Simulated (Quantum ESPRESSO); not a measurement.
**LiRh: Hubbard U from linear response under several settings**

```
Rh Li
1.0
     2.65230    0.00000    0.00000
    -1.32615    2.29696    0.00000
     0.00000    0.00000    4.32660
Rh Li
1 1
Direct
  0.66667 0.33333 0.00000
  0.00000 0.00000 0.50000
```

The cell comes from a database or a generator and needn't be the stable form of this composition.

All runs used Quantum ESPRESSO 7.5; k mesh 8 × 8 × 4; given cell; no spin polarisation; cutoff 1197 eV; occupations cold, width 0.272 eV.

```tsv
level	potentials	projectors	U typed (eV)	q mesh	with V	state	U computed (eV)
PBEsol+U	PseudoDojo 0.4.1 SR PBEsol standard	atomic	4.5	2 × 2 × 2	no	metal	Rh 6.2
LDA+U	PseudoDojo 0.4.1 SR LDA standard	atomic	5.3	2 × 2 × 2	no	metal	?
```

What stands in the row left open?

U computed Rh 6.4 eV.

Caveats: all runs use coarse meshes; U without spin polarisation on a metal has little footing; the U is typed as a test and isn't derived for this compound.

For the row left open. Caveat: the k mesh is coarse (spacing up to 0.36 Å⁻¹), so the values aren't converged; U without spin polarisation on a metal has little footing; the U is typed as a test and isn't derived for this compound.

Two timed runs behind this (inputs of 2 atoms) took 4.3 min of wall time each, on one thread of Intel Xeon 6975P-C (Granite Rapids) or Intel Xeon Platinum 8488C (Sapphire Rapids). The hosts were shared, so the times are rough.
